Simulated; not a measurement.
**C3N4: single point in Python**

Wanted for C3N4: a single point.

Computed with an electronic-structure code through its Python package. Level of theory: DFT PBEsol, plane waves, PAW.

## 1. The system

The structure is triclinic, space group P1 (No. 1). The conventional cell has a = 4.479 Å, b = 4.538 Å, c = 4.547 Å, α = 64.18°, β = 63.47°, γ = 65.52°. C (site symmetry 1) has 3 N at 1.32 to 1.44 Å as nearest neighbours. C (site symmetry 1) has 3 N at 1.32 to 1.50 Å as nearest neighbours. Around N (site symmetry 1) lie 2 C at 1.30 to 1.44 Å. N (site symmetry 1) has 2 C at 1.32 Å as nearest neighbours. Around N (site symmetry 1) lie 3 C at 1.37 to 1.52 Å. Around N (site symmetry 1) lie 2 C at 1.31 to 1.41 Å.

The script holds or builds the structure itself.

## 2. The script

Contents of scf_c3n4.py:

```python
# -*- coding: utf-8 -*-
import argparse

import dft as az
import matplotlib.pyplot as plt
import numpy as np
from pymatgen.core import Lattice, Structure
from pymatgen.core import Structure
from pymatgen.io.ase import AseAtomsAdaptor

parser = argparse.ArgumentParser(description="SCF run for C3N4, atoms off their sites.")
parser.add_argument("--xc", default="pbesol", help="exchange-correlation functional")
parser.add_argument("--cutoff", type=float, required=True, help="basis")
parser.add_argument("--kmesh", type=int, nargs=3, default=[3, 3, 3], help="k-point sampling")
parser.add_argument("--filling", default="fixed", help="how the bands are filled")
args = parser.parse_args()


def main():
    pmg_structure = Structure(
        Lattice([(2.40802, 1.45843, 3.55885), (-2.41702, 1.38243, 3.5943), (-0.07032, -2.74459, 3.53932)]),
        ["C", "C", "C", "N", "N", "N", "N"],
        [
            (0.49038, 0.48065, 0.01164),
            (0.48377, 0.99309, 0.5025),
            (0.02831, 0.47987, 0.48932),
            (0.6638, 0.17185, 0.16601),
            (0.19613, 0.17429, 0.6685),
            (0.68252, 0.6768, 0.66275),
            (0.19301, 0.66345, 0.15692),
        ],
    )
    crystal = az.Crystal.from_ase(AseAtomsAdaptor.get_atoms(pmg_structure))

    job = (
        crystal.calculation()
        .functional(args.xc)
        .basis(args.cutoff)
        .kpoints(*args.kmesh)
        .occupations(args.filling)
        .compute(density_of_states={"energy_step": 0.1, "nscf_kmesh_spacing": 0.3}, band_table=True)
    )
    result = job.run(threads=1)
    rep = result.report

    print(f"free energy      {rep['free_energy_ev']:.5f} eV")
    print(f"per atom         {rep['free_energy_ev'] / len(result.lattice.sites):.5f} eV")
    print(f"SCF iterations   {rep['n_iterations']}  (converged: {rep['converged']})")

    final = Structure(result.lattice.cell_ang, [s.symbol for s in result.lattice.sites], [s.position_frac for s in result.lattice.sites])
    for index, (site, neighbours) in enumerate(zip(final, final.get_all_neighbors(5.5))):
        first = min(n.nn_distance for n in neighbours)
        shell = [n for n in neighbours if n.nn_distance < 1.2 * first]
        mean = sum(n.nn_distance for n in shell) / len(shell)
        print(f"atom {index} {site.specie.symbol}: {len(shell)} neighbours within 1.2 of the shortest distance, mean {mean:.3f} A")

    dos = result.density_of_states()
    energy = np.asarray(dos.energies_ev) - dos.fermi_ev
    top = min(levels[-1] for levels in rep["eigenvalues_ev"]) - dos.fermi_ev  # the computed bands end here
    fig, ax = plt.subplots(figsize=(5, 3.2))
    for spin, channel in enumerate(dos.channels):
        ax.plot(energy, (-1) ** spin * np.asarray(channel.g_bin_mean_per_ev), lw=1)
    ax.axvline(0, color="k", ls=":")
    ax.set(xlim=(-8, min(4, top)), xlabel="E - E_F (eV)", ylabel="states/eV", title="C3N4")
    fig.tight_layout()
    fig.savefig("dos.png", dpi=100)
    print("states below E_F:", round(float(np.interp(0.0, energy, dos.spin_summed_integrated)), 3))


if __name__ == "__main__":
    main()
```

## 3. The run

Command:

```console
$ python scf_c3n4.py --cutoff 420.0
```

The program printed:

```text
free energy      -2251.33383 eV
per atom         -321.61912 eV
SCF iterations   8  (converged: True)
atom 0 C: 3 neighbours within 1.2 of the shortest distance, mean 1.375 A
atom 1 C: 3 neighbours within 1.2 of the shortest distance, mean 1.376 A
atom 2 C: 3 neighbours within 1.2 of the shortest distance, mean 1.410 A
atom 3 N: 2 neighbours within 1.2 of the shortest distance, mean 1.368 A
atom 4 N: 2 neighbours within 1.2 of the shortest distance, mean 1.320 A
atom 5 N: 3 neighbours within 1.2 of the shortest distance, mean 1.463 A
atom 6 N: 2 neighbours within 1.2 of the shortest distance, mean 1.359 A
states below E_F: 31.998
```

Run time: 22 s. Hardware: 1 thread of Arm Neoverse N1, shared host; peak memory 0.47 GiB.

Lines on the test bed's own set-up are left out of the output.

A comment line of the script is reworded here; the code is as run.

## 4. The run's own record

The report of the run holds:

```csv
item,value
SCF cycles in all,8
k-points solved,14
plane waves,1405
bands,23
valence electrons,32
free energy (eV),-2251.33383
Fermi level (eV),5.119
"lowest empty less highest filled level on the mesh, by band count (eV)",0.604
```

## 5. Density of states

From dos.tsv among the run's results, states per cell in windows of 2 eV from the Fermi level (on a coarse mesh the curve is spiky, and it ends where the bands solved end):

```csv
from,to,states
-10,-8,3.69
-8,-6,4.65
-6,-4,3.84
-4,-2,3.57
-2,0,3.20
0,2,2.03
2,4,2.09
4,6,2.78
6,8,4.98
```

## 6. The command-line twin

The engine's input of that run, saved to a file, gives the whole log.

Contents of input.yaml:

```yaml
crystal:
  lattice:
    - [2.40802, 1.45843, 3.55885]
    - [-2.41702, 1.38243, 3.5943]
    - [-0.07032, -2.74459, 3.53932]
  atoms:
    - { symbol: C, position: [0.49038, 0.48065, 0.01164] }
    - { symbol: C, position: [0.48377, 0.99309, 0.5025] }
    - { symbol: C, position: [0.02831, 0.47987, 0.48932] }
    - { symbol: "N", position: [0.6638, 0.17185, 0.16601] }
    - { symbol: "N", position: [0.19613, 0.17429, 0.6685] }
    - { symbol: "N", position: [0.68252, 0.6768, 0.66275] }
    - { symbol: "N", position: [0.19301, 0.66345, 0.15692] }
basis:
  ecutwfc: 420.0
kpoints:
  mp_grid: { grid: [3, 3, 3] }
hamiltonian:
  xc: pbesol
scf:
  occupations: { method: fixed }
output:
  dos: { de: 0.1, nscf_kmesh: { kspacing: 0.3 } }
  eigenvalues: true
```

Command:

```console
$ dft run input.yaml --threads 1 --pin off --max-ram 3072MiB --backend cpu --events-out ev --progress --plain --runs-dir out
```

The program printed:

```text
Warning: RAYON_NUM_THREADS=1 ignored (pool sized by the plan → 1); use --threads N
Engine: dft, aarch64-unknown-linux-gnu
Pseudopotentials: kind: paw
Pseudopotential: C, paw, valence charge 4, recommended cutoff 420 eV (normal), C.paw
Pseudopotential: N, paw, valence charge 5, recommended cutoff 420 eV (normal), N.paw
Functional definition: PBEsol
  exchange = pbesol_x
  correlation = pbesol_c
Crystal: 7 atoms, lattice volume = 71.599 Å³
Basis set: ecut = 420 eV, 1405 PW (Γ)
Bands: 23, of which v1, the nominal top of the filled ones, is band 16 counted from 1 (15 counted from 0)
Symmetry: 1 space group operations
Space group: P1 (ITA 1), of the structure as read, at distance tolerance 4.2e-5 Å
k-points: 14 of 27 (time reversal used)
Non-local potential: C, projectors of the file, l = 0: 2, l = 1: 2, l = 2: 1
Non-local potential: N, projectors of the file, l = 0: 2, l = 1: 2, l = 2: 1
PAW form: soft (Blöchl's): semilocal exchange-correlation on the pseudo side does not see the compensation charge
PAW frozen core: C, regenerated for the run's functional, and the local potential with it (the file was generated under x = pbe(κ = 0.804, μ = 0.2195149727645171), c = pbe(β = 0.06672455060314922))
PAW frozen core: N, regenerated for the run's functional, and the local potential with it (the file was generated under x = pbe(κ = 0.804, μ = 0.2195149727645171), c = pbe(β = 0.06672455060314922))
PAW one-centre angular grid: C, 110 points (default); XC on 64 Gauss nodes
PAW one-centre angular grid: N, 110 points (default); XC on 64 Gauss nodes
Initial density: superposition of atomic densities (neutral atoms: chi_scale 0, normalization atom), corrected by the library's trained network
Initial wavefunctions: pseudopotential atomic-orbital guess
Functional: x = pbesol(κ = 0.804, μ = 0.12345679012345678), c = pbesol(β = 0.046)
SCF iter   1: F=—  HF=-2251.389350 eV  |F-HF|=—  |Δ(HF+E_count)|=         —  Δρ=1.83e-2  dr2=1.75e-1  ethr=1.77e-3  ⟨swp⟩=4.4  Hψ=1315  notcnv=0  defer=66
preconditioner: auto → none  [insulator: Δε(μ)=0.848 eV  Ē_g=15.406 eV  n_scr=14 (ndim 8)  ℏωp=24.8 eV  f_vac=0.141  ε∞_Penn≈3.6]
SCF iter   2: F=—  HF=-2251.352581 eV  |F-HF|=—  |Δ(HF+E_count)|=   3.68e-2  Δρ=1.31e-2  dr2=8.09e-2  ethr=5.48e-4  ⟨swp⟩=2.0  Hψ=601  notcnv=0  defer=65
SCF iter   3: F=—  HF=-2251.336716 eV  |F-HF|=—  |Δ(HF+E_count)|=   1.59e-2  Δρ=5.10e-3  dr2=1.23e-2  ethr=2.53e-4  ⟨swp⟩=2.0  Hψ=488  notcnv=0  defer=70
SCF iter   4: F=—  HF=-2251.334203 eV  |F-HF|=—  |Δ(HF+E_count)|=   2.51e-3  Δρ=2.20e-3  dr2=1.93e-3  ethr=3.86e-5  ⟨swp⟩=2.5  Hψ=478  notcnv=0  defer=70
SCF iter   5: F=—  HF=-2251.333809 eV  |F-HF|=—  |Δ(HF+E_count)|=   3.94e-4  Δρ=5.77e-4  dr2=8.16e-5  ethr=6.02e-6  ⟨swp⟩=2.2  Hψ=520  notcnv=0  defer=70
SCF iter   6: F=—  HF=-2251.333824 eV  |F-HF|=—  |Δ(HF+E_count)|=   1.45e-5  Δρ=1.70e-4  dr2=5.74e-6  ethr=2.55e-7  ⟨swp⟩=2.1  Hψ=505  notcnv=0  defer=33
SCF iter   7: F=—  HF=-2251.333828 eV  |F-HF|=—  |Δ(HF+E_count)|=   4.61e-6  Δρ=5.48e-5  dr2=1.62e-6  ethr=1.79e-8  ⟨swp⟩=2.0  Hψ=499  notcnv=0  defer=34
SCF iter   8: F=-2251.333828 eV  HF=-2251.333828 eV  |F-HF|=3.63e-8  |Δ(HF+E_count)|=   1.26e-8  Δρ=1.31e-5  dr2=6.85e-8  ethr=3.13e-10  ⟨swp⟩=8.9  Hψ=1429  notcnv=0
SCF 1 converged in 8 iterations: F = -2251.333828 eV  dr2 = 6.85e-8
NSCF: frozen V_eff on 112 k-points
SCF converged after 8 iterations
Free energy (F): -2251.333828 eV
Harris-Foulkes:  -2251.333828 eV  (|F-HF|=3.63e-8)
Internal energy: -2251.333828 eV  (E = F + TS)
E sigma→0 (E₀):  -2251.333828 eV
Fermi energy:    5.119249 eV
--- Per-component energies (eV) ---
  E_band       = -151.452306
  E_kinetic    = 788.798144
  E_local      = -1804.115566  (includes V_loc(G=0)·N_el)
  E_nonlocal   = 264.934691
  E_hartree    = 584.611037
  E_xc         = -373.999046
  E_vxc        = -472.302048  (∫ρ·V_xc dr)
  E_paw        = -776.786657  (= ΣΔE_a)
  E_vpaw       = -97.989324  (= ΣTr[D̂ρ^β])
  E_aug_tail   = 0.000401  (compensation charges beyond the density's cutoff)
  E_ewald      = -934.952530
  E_core_change = 0.175697  (= ΣΔE_core)
  E_smearing   = -0.000000  (= −TS)
  E_closure    = -0.000000  (closes the sum)
  Σ components = -2251.333828   (vs F -2251.333828, Δ=0.00e0)
--- Band table (eV; the first three rows and the last of 14) ---
  k-point 0: bands = ["-17.4289", "-13.4420", "-13.1246", "-12.3056", "-9.7729", "-8.8131", "-3.8107", "-2.8495", "-2.4239", "-1.7173", "-1.1782", "0.7170", "1.3333", "2.1349", "4.8721", "5.1192", "5.7230", "6.8669", "8.4151", "10.1091", "10.6896", "11.7819", "12.0632"]
  k-point 1: bands = ["-16.9115", "-15.0160", "-12.8304", "-12.5811", "-8.7728", "-6.9061", "-4.4643", "-3.4075", "-2.8268", "-2.4519", "-0.6703", "-0.3055", "1.1342", "2.2779", "3.1621", "4.5947", "6.5114", "8.2089", "9.4155", "10.6674", "11.8783", "12.7328", "13.6127"]
  k-point 2: bands = ["-16.8695", "-15.1028", "-13.2182", "-12.1145", "-8.2566", "-7.3639", "-4.9236", "-3.9601", "-2.3338", "-1.8289", "-0.6398", "-0.2744", "0.6095", "2.6101", "3.1862", "4.5443", "7.0026", "7.8203", "9.4027", "10.7241", "11.9450", "12.5926", "13.6578"]
  k-point 13: bands = ["-16.9005", "-14.9255", "-13.2979", "-12.0990", "-8.2995", "-7.5978", "-4.8055", "-4.1198", "-3.1981", "-1.5763", "-0.4603", "-0.1189", "1.0230", "2.8455", "3.2012", "4.7820", "6.9535", "7.5987", "10.7735", "11.5154", "12.1951", "12.9975", "13.7276"]
```

It took 20 s on 1 thread of Arm Neoverse N1, shared host; peak memory 0.31 GiB.

Script and command line differ by 0.000 meV in the energy.

## 7. Outcome

```
       quantity                              value
    free energy  -2251.3338 eV (-321.6191 eV/atom)
gap on the mesh                            0.60 eV
```

What this shows: On the mesh the gap is 0.60 eV; the true edges may lie between its points. Gaps at this rung are as a rule too small against experiment. Along an axis with an odd division the mesh misses the point at one half; a gap read on a finite mesh is an upper bound on this functional's gap. The count of states below the Fermi level is interpolated on the energy grid. The Fermi level of a run with fixed occupations marks the highest occupied state on its mesh, not mid-gap. Energy and stress may still move on a finer k-point mesh. The crystal has a gap of about 0.60 eV on the mesh; bins of finite width blur the band edges. The cell is a database structure, distorted on purpose. The computed bands are complete only to about 6.9 eV above the Fermi level; beyond that the density of states is undercounted. The atoms and cell were moved off the listed structure at random before the run.
